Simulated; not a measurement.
# CuSnF6: a trial structure relaxed, part 2 of 3

Where does CuSnF6 go from the start given, structure reported for this formula (R-3, No. 148)?

DFT PBEsol, scalar-relativistic, plane waves, PAW. The steps go on from the part before.

### 4 Relaxing cell and atoms

input.yaml reads:

```yaml
crystal:
  lattice:
    - [2.5748893946, 1.4866130851, 4.6407802297]
    - [-2.5748893946, 1.4866130851, 4.6407802297]
    - [0.0, -2.9732261702, 4.6407802297]
  atoms:
    - { symbol: Cu, position: [0.5, 0.5, 0.5], spin: 0.84 }
    - { symbol: Sn, position: [0.0, 0.0, 0.0] }
    - { symbol: F, position: [0.8764339625, 0.2511246089, 0.6250211135] }
    - { symbol: F, position: [0.2511246089, 0.6250211135, 0.8764339625] }
    - { symbol: F, position: [0.6250211135, 0.8764339625, 0.2511246089] }
    - { symbol: F, position: [0.1235660375, 0.7488753911, 0.3749788865] }
    - { symbol: F, position: [0.7488753911, 0.3749788865, 0.1235660375] }
    - { symbol: F, position: [0.3749788865, 0.1235660375, 0.7488753911] }
basis:
  ecutwfc: 420
kpoints:
  mp_grid: { grid: [12, 12, 12] }
hamiltonian:
  xc: pbesol
scf:
  occupations: { method: gaussian, width: 0.1 }
output:
  forces: true
  stress: true
  eigenvalues: true
  populations: true
magnetization:
  spin_polarized: true
relax:
  adjacent_minimum: "off"
  f_tol: 0.01
  max_steps: 80
  cell: { stress_tol: 0.05 }
```

Launch:

```sh
dft run input.yaml --threads 1 --pin off --max-ram 2560MiB --backend cpu --events-out ev --progress --plain --runs-dir out
```

Log:

```text
Warning: RAYON_NUM_THREADS=1 ignored (pool sized by the plan → 1); use --threads N
Engine: dft, aarch64-unknown-linux-gnu
Pseudopotentials: kind: paw
Pseudopotential: Cu, paw, valence charge 19, recommended cutoff 420 eV (normal), Cu.paw
Pseudopotential: Sn, paw, valence charge 14, recommended cutoff 420 eV (normal), Sn.paw
Pseudopotential: F, paw, valence charge 7, recommended cutoff 420 eV (normal), F.paw
Functional definition: PBEsol
  exchange = pbesol_x
  correlation = pbesol_c
Crystal: 8 atoms, lattice volume = 106.586 Å³
Basis set: ecut = 420 eV, 2097 PW (Γ), exchange–correlation on 80×80×80 points (8 copies of the dense FFT grid, shifted against one another)
Bands: 46, of which v1, the nominal top of the filled ones, is band 38 counted from 1 (37 counted from 0)
Symmetry: 6 space group operations
Space group: R-3 (ITA 148), of the structure as read, at distance tolerance 4.7e-5 Å
Magnetic group: BNS 148.17 (UNI 1247), of the structure as read, at distance tolerance 4.7e-5 Å
k-points: 294 of 1728
Non-local potential: Cu, projectors of the file, l = 0: 3, l = 1: 2, l = 2: 3, l = 3: 1
Non-local potential: Sn, projectors of the file, l = 0: 2, l = 1: 2, l = 2: 2, l = 3: 2
Non-local potential: F, projectors of the file, l = 0: 2, l = 1: 2, l = 2: 1
PAW form: soft (Blöchl's): semilocal exchange-correlation on the pseudo side does not see the compensation charge
PAW frozen core: Cu, regenerated for the run's functional, and the local potential with it (the file was generated under x = pbe(κ = 0.804, μ = 0.2195149727645171), c = pbe(β = 0.06672455060314922))
PAW frozen core: Sn, regenerated for the run's functional, and the local potential with it (the file was generated under x = pbe(κ = 0.804, μ = 0.2195149727645171), c = pbe(β = 0.06672455060314922))
PAW frozen core: F, regenerated for the run's functional, and the local potential with it (the file was generated under x = pbe(κ = 0.804, μ = 0.2195149727645171), c = pbe(β = 0.06672455060314922))
PAW one-centre angular grid: Cu, 590 points (default); XC on 64 Gauss nodes
PAW one-centre angular grid: Sn, 590 points (default); XC on 64 Gauss nodes
PAW one-centre angular grid: F, 110 points (default); XC on 64 Gauss nodes
Initial density: superposition of atomic densities (chi_scale 0.1, normalization cell, long waves kept (reshape's long-wave potential 0.06 eV rms))
Starting moments: Σ|m| = 0.84 μB on 1 of 8 sites
Initial wavefunctions: pseudopotential atomic-orbital guess
Functional: x = pbesol(κ = 0.804, μ = 0.12345679012345678), c = pbesol(β = 0.046)
SCF iter   1: F=—  HF=-17348.077048 eV  |F-HF|=—  |Δ(HF+E_count)|=         —  Δρ=1.29e-1 (↑6.50e-2 ↓1.29e-1)  dr2=2.99e1  dr2_m=1.54e0  M=0.122 μB ∫|m|=0.134 μB  β_m=0.30  ethr=3.10e-3  ⟨swp⟩=6.1  Hψ=115172  notcnv=0  defer=127
preconditioner: auto → Kerker (q_TF=auto, 2.573 Å⁻¹)  [metal: Δε(μ)=0.000 eV  Ē_g=19.086 eV  σ=0.100 eV  W_gap=0.00  n_scr=26 (ndim 8)  ℏωp=29.4 eV  f_vac=0.149  D(μ)=14.20/eV (n_scr^D=210)]
spin=Collinear: Kerker preconditioning applied to the charge; magnetization (m = ρ↑ − ρ↓) channel mixes plain (no charge-response kernel on spin).
SCF iter   2: F=—  HF=-17341.801352 eV  |F-HF|=—  |Δ(HF+E_count)|=    6.28e0  Δρ=3.67e-2 (↑2.80e-2 ↓3.67e-2)  dr2=3.31e0  dr2_m=8.66e-2  M=0.946 μB ∫|m|=0.951 μB  β_m=0.30  ethr=3.10e-3  ⟨swp⟩=3.0  Hψ=61256  notcnv=0  defer=1722
SCF iter   3: F=—  HF=-17341.023442 eV  |F-HF|=—  |Δ(HF+E_count)|=   7.78e-1  Δρ=2.11e-2 (↑1.93e-2 ↓2.11e-2)  dr2=1.12e0  dr2_m=7.82e-2  M=1.000 μB ∫|m|=1.010 μB  β_m=1.00  ethr=3.10e-3  ⟨swp⟩=2.1  Hψ=39100  notcnv=0  defer=1735
SCF iter   4: F=—  HF=-17340.942318 eV  |F-HF|=—  |Δ(HF+E_count)|=   8.11e-2  Δρ=1.50e-2 (↑5.39e-3 ↓1.50e-2)  dr2=2.19e-1  dr2_m=4.99e-2  M=1.000 μB ∫|m|=1.036 μB  β_m=1.00  ethr=1.49e-3  ⟨swp⟩=2.7  Hψ=57828  notcnv=0  defer=1705
SCF iter   5: F=—  HF=-17341.013525 eV  |F-HF|=—  |Δ(HF+E_count)|=   7.12e-2  Δρ=9.68e-3 (↑6.62e-3 ↓9.68e-3)  dr2=1.79e-1  dr2_m=3.00e-3  M=1.000 μB ∫|m|=1.039 μB  β_m=1.00  ethr=2.92e-4  ⟨swp⟩=2.5  Hψ=50147  notcnv=0  defer=1687
SCF iter   6: F=—  HF=-17341.011567 eV  |F-HF|=—  |Δ(HF+E_count)|=   1.96e-3  Δρ=3.14e-3 (↑3.14e-3 ↓2.52e-3)  dr2=3.16e-2  dr2_m=6.65e-4  M=1.000 μB ∫|m|=1.038 μB  β_m=0.30  ethr=2.39e-4  ⟨swp⟩=2.0  Hψ=27972  notcnv=0  defer=1687
Mixer restart at iter 6: flushing history
spin-set hold released at iteration 6 (site moments contracting): the magnetisation degrees of freedom join the quasi-Newton model from the next iteration; the mixer history was flushed
SCF iter   7: F=—  HF=-17341.022966 eV  |F-HF|=—  |Δ(HF+E_count)|=   1.14e-2  Δρ=2.54e-3 (↑2.54e-3 ↓2.24e-3)  dr2=2.58e-2  dr2_m=9.72e-5  M=1.000 μB ∫|m|=1.040 μB  β_m=0.65  ethr=4.22e-5  ⟨swp⟩=1.5  Hψ=33105  notcnv=0  defer=1663
SCF iter   8: F=—  HF=-17341.041676 eV  |F-HF|=—  |Δ(HF+E_count)|=   1.87e-2  Δρ=3.36e-3 (↑1.79e-3 ↓3.36e-3)  dr2=1.85e-2  dr2_m=7.97e-4  M=1.000 μB ∫|m|=1.042 μB  β_m=0.51  ethr=3.45e-5  ⟨swp⟩=2.0  Hψ=48446  notcnv=0  defer=1663
SCF iter   9: F=—  HF=-17341.037661 eV  |F-HF|=—  |Δ(HF+E_count)|=   4.01e-3  Δρ=6.26e-4 (↑5.94e-4 ↓6.26e-4)  dr2=3.51e-3  dr2_m=1.16e-5  M=1.000 μB ∫|m|=1.044 μB  β_m=0.76  ethr=2.47e-5  ⟨swp⟩=2.0  Hψ=53893  notcnv=0  defer=1649
SCF iter  10: F=—  HF=-17341.039428 eV  |F-HF|=—  |Δ(HF+E_count)|=   1.77e-3  Δρ=3.44e-4 (↑3.34e-4 ↓3.44e-4)  dr2=8.90e-4  dr2_m=2.65e-7  M=1.000 μB ∫|m|=1.046 μB  β_m=0.73  ethr=4.68e-6  ⟨swp⟩=2.9  Hψ=46468  notcnv=0  defer=1649
SCF iter  11: F=—  HF=-17341.039632 eV  |F-HF|=—  |Δ(HF+E_count)|=   2.04e-4  Δρ=2.57e-4 (↑1.61e-4 ↓2.57e-4)  dr2=1.19e-4  dr2_m=9.69e-6  M=1.000 μB ∫|m|=1.046 μB  β_m=0.86  ethr=1.19e-6  ⟨swp⟩=2.0  Hψ=36692  notcnv=0  defer=1649
SCF iter  12: F=—  HF=-17341.039798 eV  |F-HF|=—  |Δ(HF+E_count)|=   1.66e-4  Δρ=1.30e-4 (↑6.91e-5 ↓1.30e-4)  dr2=3.15e-5  dr2_m=1.49e-6  M=1.000 μB ∫|m|=1.046 μB  β_m=0.93  ethr=1.59e-7  ⟨swp⟩=2.0  Hψ=47602  notcnv=0  defer=1649
SCF iter  13: F=—  HF=-17341.039815 eV  |F-HF|=—  |Δ(HF+E_count)|=   1.77e-5  Δρ=3.37e-5 (↑2.50e-5 ↓3.37e-5)  dr2=2.18e-6  dr2_m=2.85e-7  M=1.000 μB ∫|m|=1.046 μB  β_m=0.97  ethr=4.20e-8  ⟨swp⟩=2.0  Hψ=37630  notcnv=0  defer=1649
SCF iter  14: F=—  HF=-17341.039819 eV  |F-HF|=—  |Δ(HF+E_count)|=   3.57e-6  Δρ=1.04e-5 (↑8.87e-6 ↓1.04e-5)  dr2=4.39e-7  dr2_m=2.72e-9  M=1.000 μB ∫|m|=1.046 μB  β_m=0.98  ethr=2.91e-9  ⟨swp⟩=2.0  Hψ=42211  notcnv=0  defer=1649
iter 15 did not close the SCF: its close was put off until two iterations running show no level that it waits for move by more than its bar (scf_convergence_deferred on its scf_iter line)
SCF iter  15: F=-17341.039820 eV  HF=-17341.039820 eV  |F-HF|=3.38e-8  |Δ(HF+E_count)|=   1.05e-6  Δρ=2.88e-6 (↑2.14e-6 ↓2.88e-6)  dr2=3.03e-8  dr2_m=8.27e-10  M=1.000 μB ∫|m|=1.046 μB  β_m=0.99  ethr=1.33e-10  ⟨swp⟩=9.6  Hψ=124004  notcnv=0
iter 16 did not close the SCF: its close was put off until two iterations running show no level that it waits for move by more than its bar (scf_convergence_deferred on its scf_iter line)
SCF iter  16: F=-17341.039820 eV  HF=-17341.039820 eV  |F-HF|=1.16e-9  |Δ(HF+E_count)|=   4.42e-8  Δρ=8.28e-7 (↑7.54e-7 ↓8.28e-7)  dr2=4.07e-9  dr2_m=9.56e-11  M=1.000 μB ∫|m|=1.046 μB  β_m=1.00  ethr=4.04e-11  ⟨swp⟩=2.7  Hψ=84140  notcnv=0
SCF iter  17: F=-17341.039820 eV  HF=-17341.039820 eV  |F-HF|=5.46e-11  |Δ(HF+E_count)|=   2.58e-9  Δρ=3.31e-7 (↑2.97e-7 ↓3.31e-7)  dr2=8.16e-10  dr2_m=1.27e-12  M=1.000 μB ∫|m|=1.046 μB  ethr=5.43e-12  ⟨swp⟩=2.2  Hψ=73444  notcnv=0
SCF 1 converged in 17 iterations: F = -17341.039820 eV  dr2 = 8.16e-10
relax step   1: F+E_penalty+E_count = -17341.03981993 eV  Δ(F+E_penalty+E_count) = +0.000e0 eV  max|allowed force component| = 1.885e-2 eV/Å  Δτ_max = 0.0000 Å  P = +0.017 GPa  Ω = 106.586 Å³  (17 SCF iters, dr2 threshold 1.00e-7 eV, accepted)
[... from here on, the SCF cycles and remarks between the steps are left out ...]
relax step   2: F+E_penalty+E_count = -17341.03921511 eV  Δ(F+E_penalty+E_count) = +6.048e-4 eV  max|allowed force component| = 1.667e-2 eV/Å  Δτ_max = 0.0072 Å  P = -0.040 GPa  Ω = 106.927 Å³  energy of the carried Pulay correction = -1.732e-3 eV  (6 SCF iters, dr2 threshold 4.52e-8 eV, accepted)
relax step   3: F+E_penalty+E_count = -17341.03533036 eV  Δ(F+E_penalty+E_count) = +3.885e-3 eV  max|allowed force component| = 1.112e-2 eV/Å  Δτ_max = 0.0233 Å  P = -0.086 GPa  Ω = 107.961 Å³  energy of the carried Pulay correction = -6.932e-3 eV  (7 SCF iters, dr2 threshold 4.93e-8 eV, accepted)
relax step   4: F+E_penalty+E_count = -17341.03565802 eV  Δ(F+E_penalty+E_count) = -3.277e-4 eV  max|allowed force component| = 3.294e-2 eV/Å  Δτ_max = 0.0026 Å  P = -0.039 GPa  Ω = 107.868 Å³  energy of the carried Pulay correction = -6.467e-3 eV  (5 SCF iters, dr2 threshold 3.78e-8 eV, rejected (line search))
relax step   5: F+E_penalty+E_count = -17341.03570233 eV  Δ(F+E_penalty+E_count) = -3.720e-4 eV  max|allowed force component| = 4.873e-3 eV/Å  Δτ_max = 0.0012 Å  P = -0.012 GPa  Ω = 107.905 Å³  energy of the carried Pulay correction = -6.655e-3 eV  (7 SCF iters, accepted)
relax step   6: F+E_penalty+E_count = -17341.04334009 eV  Δ(F+E_penalty+E_count) = -7.638e-3 eV  max|allowed force component| = 4.872e-3 eV/Å  Δτ_max = 0.0000 Å  P = +0.117 GPa  Ω = 107.905 Å³  stress off target by 1.47e-1 GPa  SCF on the basis re-selected at this cell (its energy is not comparable with the rows above)  (7 SCF iters)
relax step   7: F+E_penalty+E_count = -17341.04002876 eV  Δ(F+E_penalty+E_count) = +3.311e-3 eV  max|allowed force component| = 6.227e-3 eV/Å  Δτ_max = 0.0133 Å  P = -0.104 GPa  Ω = 108.649 Å³  energy of the carried Pulay correction = -3.719e-3 eV  (7 SCF iters, dr2 threshold 5.39e-8 eV, accepted)
relax step   8: F+E_penalty+E_count = -17341.04032601 eV  Δ(F+E_penalty+E_count) = -2.972e-4 eV  max|allowed force component| = 1.661e-3 eV/Å  Δτ_max = 0.0013 Å  P = +0.016 GPa  Ω = 108.603 Å³  energy of the carried Pulay correction = -3.487e-3 eV  (6 SCF iters, dr2 threshold 6.72e-8 eV, accepted)
relax step   9: F+E_penalty+E_count = -17341.04412185 eV  Δ(F+E_penalty+E_count) = -3.796e-3 eV  max|allowed force component| = 1.658e-3 eV/Å  Δτ_max = 0.0000 Å  P = +0.080 GPa  Ω = 108.603 Å³  stress off target by 9.62e-2 GPa  SCF on the basis re-selected at this cell (its energy is not comparable with the rows above)  (6 SCF iters)
relax step  10: F+E_penalty+E_count = -17341.04290053 eV  Δ(F+E_penalty+E_count) = +1.221e-3 eV  max|allowed force component| = 7.451e-4 eV/Å  Δτ_max = 0.0046 Å  P = +0.013 GPa  Ω = 108.867 Å³  energy of the carried Pulay correction = -1.324e-3 eV  (6 SCF iters, dr2 threshold 2.31e-8 eV, accepted)
relax step  11: F+E_penalty+E_count = -17341.04429787 eV  Δ(F+E_penalty+E_count) = -1.397e-3 eV  max|allowed force component| = 7.981e-4 eV/Å  Δτ_max = 0.0000 Å  P = +0.024 GPa  Ω = 108.867 Å³  stress off target by 3.32e-2 GPa  SCF on the basis re-selected at this cell (its energy is not comparable with the rows above)  (6 SCF iters)
basis re-selected at this cell: Δ(F+E_penalty+E_count) = -1.397e-3 eV, ΔP = +0.011 GPa vs the last step (what re-selecting the basis moved, of the pressure what is left beyond the Pulay correction that the steps carried, after the strain that the cell walked since its last selection, with what the two solves' SCF thresholds leave and, on support functions, any second-order correction that the steps lacked; it is no measure of the basis error at this ecutwfc). This SCF's stress stands 3.32e-2 GPa from its target on what of the cell is left free (relax.cell.stress_tol is 5.00e-2 GPa) and its largest allowed force component is 7.98e-4 eV/Å (relax.f_tol is 1.00e-2 eV/Å): within both
SCF converged after 6 iterations
Magnetization: 1.0000 μB (38.0000 up, 37.0000 down)
Absolute magnetization: 1.0429 μB (∫|ρ↑−ρ↓|, with the PAW one-centre terms)
Spin contamination: 0.0020 ħ² per cell (⟨S²⟩ above its minimum at these occupations)
Per-site moments (μB) at R_I (Å): [(0.7656911632988559, 0.8238553538201264), (0.0010671080870973228, 0.8195358777964866), (0.03737556275467325, 0.8195358777964866), (0.037375562754673436, 0.8195358777964866), (0.037375562754673367, 0.8195358777964866), (0.03737556275467332, 0.8195358777964868), (0.03737556275467348, 0.8195358777964866), (0.03737556275467336, 0.8195358777964866)]
Free energy (F): -17341.044298 eV
Harris-Foulkes:  -17341.044298 eV  (|F-HF|=6.55e-11)
Internal energy: -17341.021251 eV  (E = F + TS)
E sigma→0 (E₀):  -17341.032774 eV
Entropy (-TS):   -0.023047 eV (-2.881 meV/atom)
Fermi energy:    3.994441 eV
--- Per-component energies (eV) ---
  E_band       = -986.025896
  E_kinetic    = 1716.016782
  E_local      = -10905.225497  (includes V_loc(G=0)·N_el)
  E_nonlocal   = 810.107187
  E_hartree    = 4708.963972
  E_xc         = -930.374894
  E_vxc        = -809.062669  (∫ρ·V_xc dr)
  E_paw        = -6865.239256  (= ΣΔE_a)
  E_vpaw       = -1215.802378  (= ΣTr[D̂ρ^β])
  E_aug_tail   = 0.012815  (compensation charges beyond the density's cutoff)
  E_ewald      = -5876.028058
  E_core_change = 0.745698  (= ΣΔE_core)
  E_smearing   = -0.023047  (= −TS)
  E_closure    = -0.000000  (closes the sum)
  Σ components = -17341.044298   (vs F -17341.044298, Δ=0.00e0)
--- Forces (eV/Å), atoms counted from 1 ---
  atom   1  Cu     0.00000000     0.00000000     0.00000000
  atom   2  Sn     0.00000000     0.00000000    -0.00000000
  atom   3  F     -0.00000080    -0.00079809     0.00031707
  atom   4  F     -0.00069076     0.00039974     0.00031707
  atom   5  F      0.00069156     0.00039835     0.00031707
  atom   6  F      0.00000080     0.00079809    -0.00031707
  atom   7  F      0.00069076    -0.00039974    -0.00031707
  atom   8  F     -0.00069156    -0.00039835    -0.00031707
  max |Σ_I F_I| component: 6.94e-18 eV/Å
--- Stress (GPa, compression-positive) ---
        0.033187      -0.000002       0.000000
        0.000002       0.033187      -0.000000
        0.000000      -0.000000       0.006296
  P = ⅓ Tr σ = 0.0242 GPa (0.242 kbar)
--- Band table (eV; the first three rows and the last of 588) ---
  k-point 0 ↑: bands = ["-108.3252", "-65.8410", "-65.8410", "-65.8371", "-19.3273", "-19.3273", "-19.2766", "-18.5034", "-18.4746", "-18.4746", "-16.7205", "-16.7205", "-16.7129", "-15.7059", "-15.7059", "-4.7043", "-2.1734", "-2.1734", "-1.8903", "-1.1534", "-1.1534", "-0.7586", "-0.5749", "-0.5749", "0.2983", "0.5134", "0.7715", "0.7715", "0.9951", "1.0324", "1.0324", "1.2505", "1.2505", "2.2341", "2.2529", "2.2529", "3.1673", "3.1673", "6.0464", "12.3270", "12.4052", "13.0575", "13.0575", "14.6157", "15.2979", "16.9387"]
[... 3 lines left out ...]
--- Relaxed structure (8 steps of the walk, 7 accepted, 3 SCFs on fresh bases) ---
  F+E_penalty+E_count = -17341.04429787 eV   max|allowed force component| = 7.981e-4 eV/Å   (the final SCF, on the basis selected at the relaxed cell)
  cell:  # Å, volume = 108.8675 Å³
    - [2.6117189333612214, 1.5078766292237438, 4.607387210198603]
    - [-2.6117189333612214, 1.5078766292237438, 4.607387210198603]
    - [-8.653847918101751e-19, -3.0157532584474875, 4.607387210198603]
  atoms:
    - { symbol: Cu, position: [0.5000000000000001, 0.5000000000000001, 0.5000000000000001] }
    - { symbol: Sn, position: [-1.197473366704401e-19, -8.290393272011052e-20, 1.676075229032625e-19] }
    - { symbol: F, position: [0.8667475852032828, 0.25012801012276764, 0.6346153867776192] }
    - { symbol: F, position: [0.2501280101227676, 0.6346153867776192, 0.8667475852032828] }
    - { symbol: F, position: [0.6346153867776192, 0.8667475852032829, 0.2501280101227676] }
    - { symbol: F, position: [0.1332524147967173, 0.7498719898772324, 0.3653846132223808] }
    - { symbol: F, position: [0.7498719898772324, 0.36538461322238075, 0.13325241479671723] }
    - { symbol: F, position: [0.36538461322238075, 0.13325241479671718, 0.7498719898772325] }
--- Löwdin populations: 8 sites ---
  site symbol       q [e]    m [muB]
     0     Cu     17.5970     0.7307
     1     Sn     11.9733    -0.0074
     2      F      7.5186     0.0443
     3      F      7.5186     0.0443
     4      F      7.5186     0.0443
     5      F      7.5186     0.0443
     6      F      7.5186     0.0443
     7      F      7.5186     0.0443
  spilling = 0.004242 (of n_electrons = 75.000000)
```

Wall time 35 min (1 thread of Arm Neoverse V2, shared host); peak memory 1.8 GiB.

Step by step:

| step | energy from step 1 (eV/cell) | largest force component (eV/Å) | pressure (GPa) | volume (Å³) |
| --- | --- | --- | --- | --- |
| 1 | 0.0000 | 0.0188 | 0.02 | 106.59 |
| 2 | 0.0006 | 0.0167 | -0.04 | 106.93 |
| 3 | 0.0045 | 0.0111 | -0.09 | 107.96 |
| 4 | 0.0042 | 0.0329 | -0.04 | 107.87 |
| 5 | 0.0041 | 0.0049 | -0.01 | 107.91 |
| 6 | -0.0035 | 0.0049 | 0.12 | 107.91 |
| 7 | -0.0002 | 0.0062 | -0.10 | 108.65 |
| 8 | -0.0005 | 0.0017 | 0.02 | 108.60 |
| 9 | -0.0043 | 0.0017 | 0.08 | 108.60 |
| 10 | -0.0031 | 0.0007 | 0.01 | 108.87 |
| 11 | -0.0045 | 0.0008 | 0.02 | 108.87 |

Step 1 is the start. Steps 6, 9, 11 each repeat the geometry before them on a plane-wave basis chosen anew, so the energy can jump there without any move. Step 4 was tried and not accepted. The walk judges its steps with a correction for the finite basis (Pulay term) that this column leaves out, so accepted steps can climb here and lower ones be refused.

Lengths and angles in the start's conventional setting:

|  | before | after | change |
| --- | --- | --- | --- |
| a (Å) | 5.150 | 5.223 | +1.4 % |
| b (Å) | 5.150 | 5.223 | +1.4 % |
| c (Å) | 13.922 | 13.822 | -0.7 % |
| volume (Å³/atom) | 13.32 | 13.61 | +2.1 % |
| shortest distance (Å) | 1.988 | 1.987 | 0.0 % |
| space group (0.01 Å) | R-3 | R-3 | same |

The run keeps the 6 symmetry operations of the start, so it could not have lowered the symmetry.

By site:

```csv
atom,moment in the atom's sphere (μB),Löwdin electrons
Cu1,0.77,17.60
Sn2,0.00,11.97
F3,0.04,7.52
F4,0.04,7.52
F5,0.04,7.52
F6,0.04,7.52
F7,0.04,7.52
F8,0.04,7.52
```

The Löwdin counts miss 0.32 of the 75 electrons, which the atomic orbitals do not span, so they are no charges.

(Part 2 of 3 ends here.)
